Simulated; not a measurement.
# Si: a line through a two-coordinate scan

One line of a two-coordinate grid on Si (Ia-3, No. 206; 8 atoms in the cell): c/a of the conventional cell is varied, at volume per atom = 17.965 Å³.

Program: an electronic-structure code. Level of theory: DFT PBEsol, scalar-relativistic, plane waves, PAW. These are calculated values, not measurements.

74 further runs of the same task are left out: 74 set aside as unsound or not needed.

## (1) The structure to begin with

Symmetry: Ia-3, No. 206, cubic system. Conventional cell: a = 6.600 Å, b = 6.600 Å, c = 6.600 Å, α = 90.00°, β = 90.00°, γ = 90.00°. Si (site symmetry 3) has 4 Si at 2.34 to 2.37 Å as nearest neighbours.

Coordinates:

```cif
data_structure
_symmetry_space_group_name_H-M 'Ia-3'
_symmetry_Int_Tables_number 206
_cell_length_a 6.5996
_cell_length_b 6.5996
_cell_length_c 6.5996
_cell_angle_alpha 90.000
_cell_angle_beta 90.000
_cell_angle_gamma 90.000
_cell_volume 287.44
loop_
_atom_site_label
_atom_site_type_symbol
_atom_site_symmetry_multiplicity
_atom_site_Wyckoff_symbol
_atom_site_fract_x
_atom_site_fract_y
_atom_site_fract_z
_atom_site_occupancy
Si1 Si 16 c 0.10240 0.10240 0.10240 1
```

It is the result of an earlier relaxation at this level (volume 17.96 Å³/atom; gap on the mesh: none (metal)).

## (2) The scan

The energy is mapped over volume and the cell's shape.

- volume per atom: 11 values from 16.528 to 19.402 Å³
- c/a of the conventional cell: 11 values from 0.886 to 1.128

Nothing else is relaxed (fractional coordinates fixed). Energies count from the relaxed crystal. Points are written as (first, second).

## (3) Grid point (17.965 Å³, 0.886)

input.yaml reads:

```yaml
crystal:
  lattice:
    - [-3.4351210805, 3.4351210805, 3.0448913258]
    - [3.4351210805, -3.4351210805, 3.0448913258]
    - [3.4351210805, 3.4351210805, -3.0448913258]
  atoms:
    - { symbol: Si, position: [0.2047947401, 0.2047947401, 0.2047947401] }
    - { symbol: Si, position: [0.5, 0.0, 0.2952052599] }
    - { symbol: Si, position: [0.2952052599, 0.5, 0.0] }
    - { symbol: Si, position: [0.0, 0.2952052599, 0.5] }
    - { symbol: Si, position: [0.7952052599, 0.7952052599, 0.7952052599] }
    - { symbol: Si, position: [0.5, 0.0, 0.7047947401] }
    - { symbol: Si, position: [0.7047947401, 0.5, 0.0] }
    - { symbol: Si, position: [0.0, 0.7047947401, 0.5] }
basis:
  ecutwfc: 420
kpoints:
  mp_grid: { grid: [10, 10, 10] }
hamiltonian:
  xc: pbesol
  pseudopotentials: { kind: paw, paw: { folder: soft_1 } }
scf:
  occupations: { method: gaussian, width: 0.15 }
output:
  forces: true
  stress: true
  eigenvalues: true
```

Started as:

```sh
> dft run input.yaml --threads 4 --pin off --max-ram 8192MiB --backend cpu --events-out ev --progress --plain --runs-dir out
```

Standard output, shortened:

```text
Warning: <dir> the record states the generating functional pbe (its physics header spells it `PBE`), which answers neither for hamiltonian.xc's functional nor for the pbesol family's — results may be inconsistent (PPs are generated against a specific XC)
Warning: RAYON_NUM_THREADS=4 ignored (pool sized by the plan → 4); use --threads N
[...]
Pseudopotentials: kind: paw
Pseudopotential: Si, paw, valence charge 4, recommended cutoff 420 eV (normal), <dir>
Functional definition: PBEsol
[...]
Crystal: 8 atoms, lattice volume = 143.720 Å³
Basis set: ecut = 420 eV, 2823 PW (Γ), exchange–correlation on 80×80×80 points (8 copies of the dense FFT grid, shifted against one another)
Bands: 24, of which v1, the nominal top of the filled ones, is band 16 counted from 1 (15 counted from 0)
Symmetry: 8 space group operations
Space group: Ibca (ITA 73), of the structure as read, at distance tolerance 5.2e-5 Å
k-points: 171 of 1000
[...]
SCF iter   1: F=—  HF=-4971.203676 eV  |F-HF|=—  |Δ(HF+E_count)|=         —  Δρ=4.54e-2  dr2=2.76e0  ethr=3.10e-3  ⟨swp⟩=7.9  Hψ=26780  notcnv=0
[...]
SCF iter   7: F=-4970.417646 eV  HF=-4970.417646 eV  |F-HF|=2.18e-11  |Δ(HF+E_count)|=   1.45e-8  Δρ=2.29e-6  dr2=1.01e-8  ethr=3.13e-10  ⟨swp⟩=11.9  Hψ=22119  notcnv=0
[...]
SCF converged after 7 iterations
Free energy (F): -4970.417646 eV
[...]
E sigma→0 (E₀):  -4970.409280 eV
Entropy (-TS):   -0.016733 eV (-2.092 meV/atom)
Fermi energy:    7.637094 eV
[...]
--- Forces (eV/Å), atoms counted from 1 ---
  atom   1  Si    -0.14085506     0.69849052    -0.46549423
  atom   2  Si     0.14085506    -0.69849052    -0.46549423
  atom   3  Si    -0.14085506    -0.69849052     0.46549423
  atom   4  Si     0.14085506     0.69849052     0.46549423
  atom   5  Si     0.14085506    -0.69849052     0.46549423
  atom   6  Si    -0.14085506     0.69849052     0.46549423
  atom   7  Si     0.14085506     0.69849052    -0.46549423
  atom   8  Si    -0.14085506    -0.69849052    -0.46549423
[...]
--- Stress (GPa, compression-positive) ---
       -5.004201       0.000000       0.000000
        0.000000      -3.970380       0.000000
        0.000000       0.000000      10.240605
  P = ⅓ Tr σ = 0.4220 GPa (4.220 kbar)
--- Band table (eV; the first three rows and the last of 171) ---
  k-point 0: bands = ["-5.1741", "-0.9622", "-0.7366", "-0.1015", "0.1895", "0.9896", "1.0187", "1.4768", "2.5432", "2.7871", "3.2479", "3.5835", "3.6970", "5.6507", "5.7471", "7.8644", "8.4406", "8.5576", "11.0115", "11.1665", "11.1770", "12.0445", "12.5814", "13.0327"]
[...]
```

Run time: 2.9 s. Hardware: 4 threads of AMD EPYC 9R45 (Zen 5), shared host; peak memory 0.76 GiB.

On the map this point reads 74 meV/atom.

## (4) The run at (17.965 Å³, 0.908)

input.yaml: that of step 3 with these lines changed.

```diff
@@ -2,5 +2,5 @@
   lattice:
-    - [-3.4351210805, 3.4351210805, 3.0448913258]
-    - [3.4351210805, -3.4351210805, 3.0448913258]
-    - [3.4351210805, 3.4351210805, -3.0448913258]
+    - [-3.4076633435, 3.4076633435, 3.0941583159]
+    - [3.4076633435, -3.4076633435, 3.0941583159]
+    - [3.4076633435, 3.4076633435, -3.0941583159]
   atoms:
```

Started as:

```sh
> dft run input.yaml --threads 4 --pin off --max-ram 8192MiB --backend cpu --events-out ev --progress --plain --runs-dir out
```

Standard output, shortened:

```text
[...]
SCF converged after 7 iterations
Free energy (F): -4970.615415 eV
[...]
E sigma→0 (E₀):  -4970.607994 eV
Entropy (-TS):   -0.014841 eV (-1.855 meV/atom)
Fermi energy:    7.618004 eV
[...]
--- Forces (eV/Å), atoms counted from 1 ---
  atom   1  Si    -0.13009655     0.53927612    -0.36029090
  atom   2  Si     0.13009655    -0.53927612    -0.36029090
  atom   3  Si    -0.13009655    -0.53927612     0.36029090
  atom   4  Si     0.13009655     0.53927612     0.36029090
  atom   5  Si     0.13009655    -0.53927612     0.36029090
  atom   6  Si    -0.13009655     0.53927612     0.36029090
  atom   7  Si     0.13009655     0.53927612    -0.36029090
  atom   8  Si    -0.13009655    -0.53927612    -0.36029090
[...]
--- Stress (GPa, compression-positive) ---
       -4.230579      -0.000000      -0.000000
       -0.000000      -3.600012       0.000000
       -0.000000       0.000000       8.787452
  P = ⅓ Tr σ = 0.3190 GPa (3.190 kbar)
--- Band table (eV; the first three rows and the last of 171) ---
  k-point 0: bands = ["-5.1650", "-0.8302", "-0.7210", "-0.1465", "0.0831", "1.0333", "1.0471", "1.4089", "2.5494", "2.7283", "3.2844", "3.5529", "3.6447", "5.7970", "5.8537", "7.6077", "8.6209", "8.7229", "10.7991", "11.0822", "11.2232", "11.9471", "12.6794", "13.0817"]
[...]
```

Wall time 2.8 s (4 threads of AMD EPYC 9R45 (Zen 5), shared host); peak memory 0.76 GiB.

Energy on the map's scale: 49 meV/atom.

## (5) Point (17.965 Å³, 0.930)

input.yaml: that of step 4 with these lines changed.

```diff
@@ -2,5 +2,5 @@
   lattice:
-    - [-3.4076633435, 3.4076633435, 3.0941583159]
-    - [3.4076633435, -3.4076633435, 3.0941583159]
-    - [3.4076633435, 3.4076633435, -3.0941583159]
+    - [-3.3803358682, 3.3803358682, 3.1443884246]
+    - [3.3803358682, -3.3803358682, 3.1443884246]
+    - [3.3803358682, 3.3803358682, -3.1443884246]
   atoms:
@@ -27 +27,5 @@
   eigenvalues: true
+  write_density: true
+  write_potential: true
+  elf: true
+  volumetric_format: npy
```

Started as:

```sh
> dft run input.yaml --threads 4 --pin off --max-ram 8192MiB --backend cpu --events-out ev --progress --plain --runs-dir out
```

Standard output, shortened:

```text
[...]
SCF converged after 7 iterations
Free energy (F): -4970.781002 eV
[...]
E sigma→0 (E₀):  -4970.774834 eV
Entropy (-TS):   -0.012334 eV (-1.542 meV/atom)
Fermi energy:    7.613869 eV
[...]
--- Forces (eV/Å), atoms counted from 1 ---
  atom   1  Si    -0.11167517     0.39177364    -0.26224161
  atom   2  Si     0.11167517    -0.39177364    -0.26224161
  atom   3  Si    -0.11167517    -0.39177364     0.26224161
  atom   4  Si     0.11167517     0.39177364     0.26224161
  atom   5  Si     0.11167517    -0.39177364     0.26224161
  atom   6  Si    -0.11167517     0.39177364     0.26224161
  atom   7  Si     0.11167517     0.39177364    -0.26224161
  atom   8  Si    -0.11167517    -0.39177364    -0.26224161
[...]
--- Stress (GPa, compression-positive) ---
       -3.306656       0.000000       0.000000
        0.000000      -2.989919       0.000000
        0.000000       0.000000       6.940525
  P = ⅓ Tr σ = 0.2146 GPa (2.146 kbar)
--- Band table (eV; the first three rows and the last of 171) ---
  k-point 0: bands = ["-5.1585", "-0.7096", "-0.6995", "-0.1905", "-0.0208", "1.0732", "1.0752", "1.3434", "2.5571", "2.6793", "3.3247", "3.5260", "3.5950", "5.9174", "5.9792", "7.3547", "8.8036", "8.8868", "10.4310", "11.1586", "11.2717", "11.8312", "12.7793", "13.1033"]
[...]
```

Run time: 3.8 s. Hardware: 4 threads of AMD EPYC 9R45 (Zen 5), shared host; peak memory 0.76 GiB.

The maps below are laid out on this run's own conventional cell (a, b, c = 6.289, 6.761, 6.761 Å).

Density in a lattice plane of the grid's cell (edges 6.29 and 6.76 Å, at 0.102 of the third edge), which holds Si.

Values in e/Å³, 12 rows by 12 columns:
```
0.21 0.21 0.27 0.44 0.29 0.17 0.36 0.24 0.10 0.08 0.11 0.17
0.14 0.10 0.12 0.27 0.31 0.27 0.31 0.17 0.08 0.09 0.16 0.19
0.22 0.10 0.08 0.15 0.30 0.34 0.22 0.10 0.08 0.15 0.30 0.34
0.31 0.17 0.08 0.09 0.16 0.19 0.14 0.10 0.12 0.27 0.31 0.27
0.36 0.24 0.10 0.08 0.11 0.17 0.21 0.21 0.27 0.44 0.29 0.17
0.39 0.23 0.11 0.08 0.11 0.23 0.39 0.36 0.48 0.57 0.48 0.36
0.21 0.17 0.11 0.08 0.10 0.24 0.36 0.17 0.29 0.44 0.27 0.21
0.14 0.19 0.16 0.09 0.08 0.17 0.31 0.27 0.31 0.27 0.12 0.10
0.22 0.34 0.30 0.15 0.08 0.10 0.22 0.34 0.30 0.15 0.08 0.10
0.31 0.27 0.31 0.27 0.12 0.10 0.14 0.19 0.16 0.09 0.08 0.17
0.36 0.17 0.29 0.44 0.27 0.21 0.21 0.17 0.11 0.08 0.10 0.24
0.39 0.36 0.48 0.57 0.48 0.36 0.39 0.23 0.11 0.08 0.11 0.23
```
Columns run along the first of these edges and rows up along the second, over one cell in 12 and 12 even steps from the bottom left corner. Atoms in the plane (fractional): Si at (0.10, 0.10), Si at (0.40, 0.90), Si at (0.90, 0.60), Si at (0.60, 0.40).

ELF in the same plane.

Values, 12 rows by 12 columns:
```
0.52 0.46 0.67 0.86 0.48 0.41 0.52 0.55 0.17 0.09 0.21 0.42
0.31 0.14 0.28 0.65 0.53 0.45 0.47 0.37 0.10 0.18 0.48 0.53
0.53 0.16 0.11 0.48 0.79 0.78 0.53 0.16 0.11 0.48 0.79 0.78
0.47 0.37 0.10 0.18 0.48 0.53 0.31 0.14 0.28 0.65 0.53 0.45
0.52 0.55 0.17 0.09 0.21 0.42 0.52 0.46 0.67 0.86 0.48 0.41
0.74 0.58 0.21 0.09 0.21 0.58 0.74 0.50 0.78 0.94 0.78 0.50
0.52 0.42 0.21 0.09 0.17 0.55 0.52 0.41 0.48 0.86 0.67 0.46
0.32 0.53 0.49 0.18 0.10 0.37 0.47 0.45 0.53 0.65 0.28 0.14
0.53 0.78 0.79 0.48 0.11 0.16 0.53 0.78 0.79 0.48 0.11 0.16
0.47 0.45 0.53 0.65 0.28 0.14 0.32 0.53 0.48 0.18 0.10 0.37
0.52 0.41 0.48 0.86 0.67 0.46 0.52 0.42 0.22 0.09 0.17 0.55
0.74 0.50 0.78 0.94 0.78 0.50 0.74 0.58 0.21 0.09 0.21 0.58
```
Columns run along the first of these edges and rows up along the second, over one cell in 12 and 12 even steps from the bottom left corner. Atoms in the plane (fractional): Si at (0.10, 0.10), Si at (0.40, 0.90), Si at (0.90, 0.60), Si at (0.60, 0.40).

Both are smooth fields of the valence electrons: close to the nuclei they are not physical.

The highest ELF values outside the cores: 0.94 on the Si–Si line, 1.2 Å from Si.

On the map this point reads 28 meV/atom.

## (6) The run at (17.965 Å³, 0.953)

input.yaml: that of step 5 with these lines changed.

```diff
@@ -2,5 +2,5 @@
   lattice:
-    - [-3.3803358682, 3.3803358682, 3.1443884246]
-    - [3.3803358682, -3.3803358682, 3.1443884246]
-    - [3.3803358682, 3.3803358682, -3.1443884246]
+    - [-3.3532777176, 3.3532777176, 3.1953383371]
+    - [3.3532777176, -3.3532777176, 3.1953383371]
+    - [3.3532777176, 3.3532777176, -3.1953383371]
   atoms:
```

Started as:

```sh
> dft run input.yaml --threads 4 --pin off --max-ram 8192MiB --backend cpu --events-out ev --progress --plain --runs-dir out
```

Standard output, shortened:

```text
Warning: <dir> the record states the generating functional pbe (its physics header spells it `PBE`), which answers neither for hamiltonian.xc's functional nor for the pbesol family's — results may be inconsistent (PPs are generated against a specific XC)
Warning: RAYON_NUM_THREADS=4 ignored (pool sized by the plan → 4); use --threads N
[...]
Pseudopotentials: kind: paw
Pseudopotential: Si, paw, valence charge 4, recommended cutoff 420 eV (normal), <dir>
Functional definition: PBEsol
[...]
Crystal: 8 atoms, lattice volume = 143.720 Å³
Basis set: ecut = 420 eV, 2795 PW (Γ), exchange–correlation on 80×80×80 points (8 copies of the dense FFT grid, shifted against one another)
Bands: 24, of which v1, the nominal top of the filled ones, is band 16 counted from 1 (15 counted from 0)
Symmetry: 8 space group operations
Space group: Ibca (ITA 73), of the structure as read, at distance tolerance 5.2e-5 Å
k-points: 171 of 1000
[...]
SCF iter   1: F=—  HF=-4971.661159 eV  |F-HF|=—  |Δ(HF+E_count)|=         —  Δρ=4.55e-2  dr2=2.69e0  ethr=3.10e-3  ⟨swp⟩=7.9  Hψ=26791  notcnv=0
[...]
SCF iter   7: F=-4970.904110 eV  HF=-4970.904110 eV  |F-HF|=5.55e-11  |Δ(HF+E_count)|=   7.46e-9  Δρ=1.37e-6  dr2=3.45e-9  ethr=2.01e-10  ⟨swp⟩=6.0  Hψ=24013  notcnv=0
[...]
SCF converged after 7 iterations
Free energy (F): -4970.904110 eV
[...]
E sigma→0 (E₀):  -4970.898234 eV
Entropy (-TS):   -0.011751 eV (-1.469 meV/atom)
Fermi energy:    7.625492 eV
[...]
--- Forces (eV/Å), atoms counted from 1 ---
  atom   1  Si    -0.08474553     0.25608606    -0.17238451
  atom   2  Si     0.08474553    -0.25608606    -0.17238451
  atom   3  Si    -0.08474553    -0.25608606     0.17238451
  atom   4  Si     0.08474553     0.25608606     0.17238451
  atom   5  Si     0.08474553    -0.25608606     0.17238451
  atom   6  Si    -0.08474553     0.25608606     0.17238451
  atom   7  Si     0.08474553     0.25608606    -0.17238451
  atom   8  Si    -0.08474553    -0.25608606    -0.17238451
[...]
--- Stress (GPa, compression-positive) ---
       -2.246802      -0.000000      -0.000000
       -0.000000      -2.125313       0.000000
       -0.000000       0.000000       4.749124
  P = ⅓ Tr σ = 0.1257 GPa (1.257 kbar)
--- Band table (eV; the first three rows and the last of 171) ---
[... band rows left out ...]
[...]
```

It took 3.9 s on 4 threads of AMD EPYC 9R45 (Zen 5), shared host; peak memory 0.77 GiB.

Axes a, b and c in the maps are those of this run's conventional cell (a, b, c = 6.391, 6.707, 6.707 Å).

Density in a lattice plane of the grid's cell (edges 6.39 and 6.71 Å, at 0.102 of the third edge), which holds Si.

Values in e/Å³, 12 rows by 12 columns:
```
0.21 0.21 0.27 0.44 0.29 0.17 0.36 0.23 0.10 0.08 0.12 0.18
0.15 0.09 0.12 0.26 0.31 0.27 0.31 0.16 0.08 0.09 0.16 0.20
0.22 0.10 0.07 0.15 0.31 0.35 0.22 0.10 0.07 0.15 0.31 0.35
0.31 0.16 0.08 0.09 0.16 0.20 0.15 0.09 0.12 0.26 0.31 0.27
0.36 0.23 0.10 0.08 0.12 0.18 0.21 0.21 0.27 0.44 0.29 0.17
0.39 0.23 0.11 0.08 0.11 0.23 0.39 0.36 0.47 0.56 0.47 0.36
0.21 0.18 0.12 0.08 0.10 0.23 0.36 0.17 0.29 0.44 0.27 0.21
0.15 0.20 0.16 0.09 0.08 0.16 0.31 0.27 0.31 0.26 0.12 0.09
0.22 0.35 0.31 0.15 0.07 0.10 0.22 0.35 0.31 0.15 0.07 0.10
0.31 0.27 0.31 0.26 0.12 0.09 0.15 0.20 0.16 0.09 0.08 0.16
0.36 0.17 0.29 0.44 0.27 0.21 0.21 0.18 0.12 0.08 0.10 0.23
0.39 0.36 0.47 0.56 0.47 0.36 0.39 0.23 0.11 0.08 0.11 0.23
```
Columns run along the first of these edges and rows up along the second, over one cell in 12 and 12 even steps from the bottom left corner. Atoms in the plane (fractional): Si at (0.10, 0.10), Si at (0.40, 0.90), Si at (0.90, 0.60), Si at (0.60, 0.40).

ELF in the same plane.

Ten even steps from '0' (0.08) to '9' (0.93):
```
6656899742467520001246
4334688544346420001234
2101466433344310013443
3100146776553100136775
5200026888752000268887
5310013677531001467765
4431001344321014664333
4642000123443346885443
6752000124666568997424
7752000025776469999646
6642100025764247998656
4432100024643445886433
2344310013443334664101
3577631001355677641001
5788862000257888620002
5567764100135776310013
4333466410123443100134
4344588643344321000246
6424799865666421000257
7646999964677520000257
```
Columns run along the first of these edges and rows up along the second, over one cell in 22 and 20 even steps from the bottom left corner. Atoms in the plane (fractional): Si at (0.10, 0.10), Si at (0.40, 0.90), Si at (0.90, 0.60), Si at (0.60, 0.40).

Both are smooth fields of the valence electrons: close to the nuclei they are not physical.

Outside the cores ELF peaks at 0.94 on the Si–Si line, 1.2 Å from Si.

That is 13 meV/atom from the zero.

## (7) The run at (17.965 Å³, 1.024)

input.yaml: that of step 6 with these lines changed.

```diff
@@ -2,5 +2,5 @@
   lattice:
-    - [-3.3532777176, 3.3532777176, 3.1953383371]
-    - [3.3532777176, -3.3532777176, 3.1953383371]
-    - [3.3532777176, 3.3532777176, -3.1953383371]
+    - [-3.2733725949, 3.2733725949, 3.3532428862]
+    - [3.2733725949, -3.2733725949, 3.3532428862]
+    - [3.2733725949, 3.2733725949, -3.3532428862]
   atoms:
@@ -27,5 +27 @@
   eigenvalues: true
-  write_density: true
-  write_potential: true
-  elf: true
-  volumetric_format: npy
```

Started as:

```sh
> dft run input.yaml --threads 4 --pin off --max-ram 8192MiB --backend cpu --events-out ev --progress --plain --runs-dir out
```

Standard output, shortened:

```text
Warning: <dir> the record states the generating functional pbe (its physics header spells it `PBE`), which answers neither for hamiltonian.xc's functional nor for the pbesol family's — results may be inconsistent (PPs are generated against a specific XC)
Warning: RAYON_NUM_THREADS=4 ignored (pool sized by the plan → 4); use --threads N
[...]
Pseudopotentials: kind: paw
Pseudopotential: Si, paw, valence charge 4, recommended cutoff 420 eV (normal), <dir>
Functional definition: PBEsol
[...]
Crystal: 8 atoms, lattice volume = 143.720 Å³
Basis set: ecut = 420 eV, 2803 PW (Γ), exchange–correlation on 80×80×80 points (8 copies of the dense FFT grid, shifted against one another)
Bands: 24, of which v1, the nominal top of the filled ones, is band 16 counted from 1 (15 counted from 0)
Symmetry: 8 space group operations
Space group: Ibca (ITA 73), of the structure as read, at distance tolerance 5.2e-5 Å
k-points: 171 of 1000
[...]
SCF iter   1: F=—  HF=-4971.730786 eV  |F-HF|=—  |Δ(HF+E_count)|=         —  Δρ=4.55e-2  dr2=2.67e0  ethr=3.10e-3  ⟨swp⟩=7.9  Hψ=26698  notcnv=0
[...]
SCF iter   7: F=-4970.979554 eV  HF=-4970.979554 eV  |F-HF|=1.87e-10  |Δ(HF+E_count)|=   6.77e-9  Δρ=1.02e-6  dr2=1.51e-9  ethr=1.33e-10  ⟨swp⟩=2.0  Hψ=13985  notcnv=0
[...]
SCF converged after 7 iterations
Free energy (F): -4970.979554 eV
[...]
E sigma→0 (E₀):  -4970.973899 eV
Entropy (-TS):   -0.011310 eV (-1.414 meV/atom)
Fermi energy:    7.638867 eV
[...]
--- Forces (eV/Å), atoms counted from 1 ---
  atom   1  Si     0.04852686    -0.13301947     0.07195834
  atom   2  Si    -0.04852686     0.13301947     0.07195834
  atom   3  Si     0.04852686     0.13301947    -0.07195834
  atom   4  Si    -0.04852686    -0.13301947    -0.07195834
  atom   5  Si    -0.04852686     0.13301947    -0.07195834
  atom   6  Si     0.04852686    -0.13301947    -0.07195834
  atom   7  Si    -0.04852686    -0.13301947     0.07195834
  atom   8  Si     0.04852686     0.13301947     0.07195834
[...]
--- Stress (GPa, compression-positive) ---
        1.269980       0.000000       0.000000
        0.000000       1.291300       0.000000
        0.000000       0.000000      -2.350439
  P = ⅓ Tr σ = 0.0703 GPa (0.703 kbar)
--- Band table (eV; the first three rows and the last of 171) ---
[... band rows left out ...]
[...]
```

Run time: 2.9 s. Hardware: 4 threads of AMD EPYC 9R45 (Zen 5), shared host; peak memory 0.76 GiB.

On the map this point reads 3.3 meV/atom.

(Part 1 of 2 ends here.)
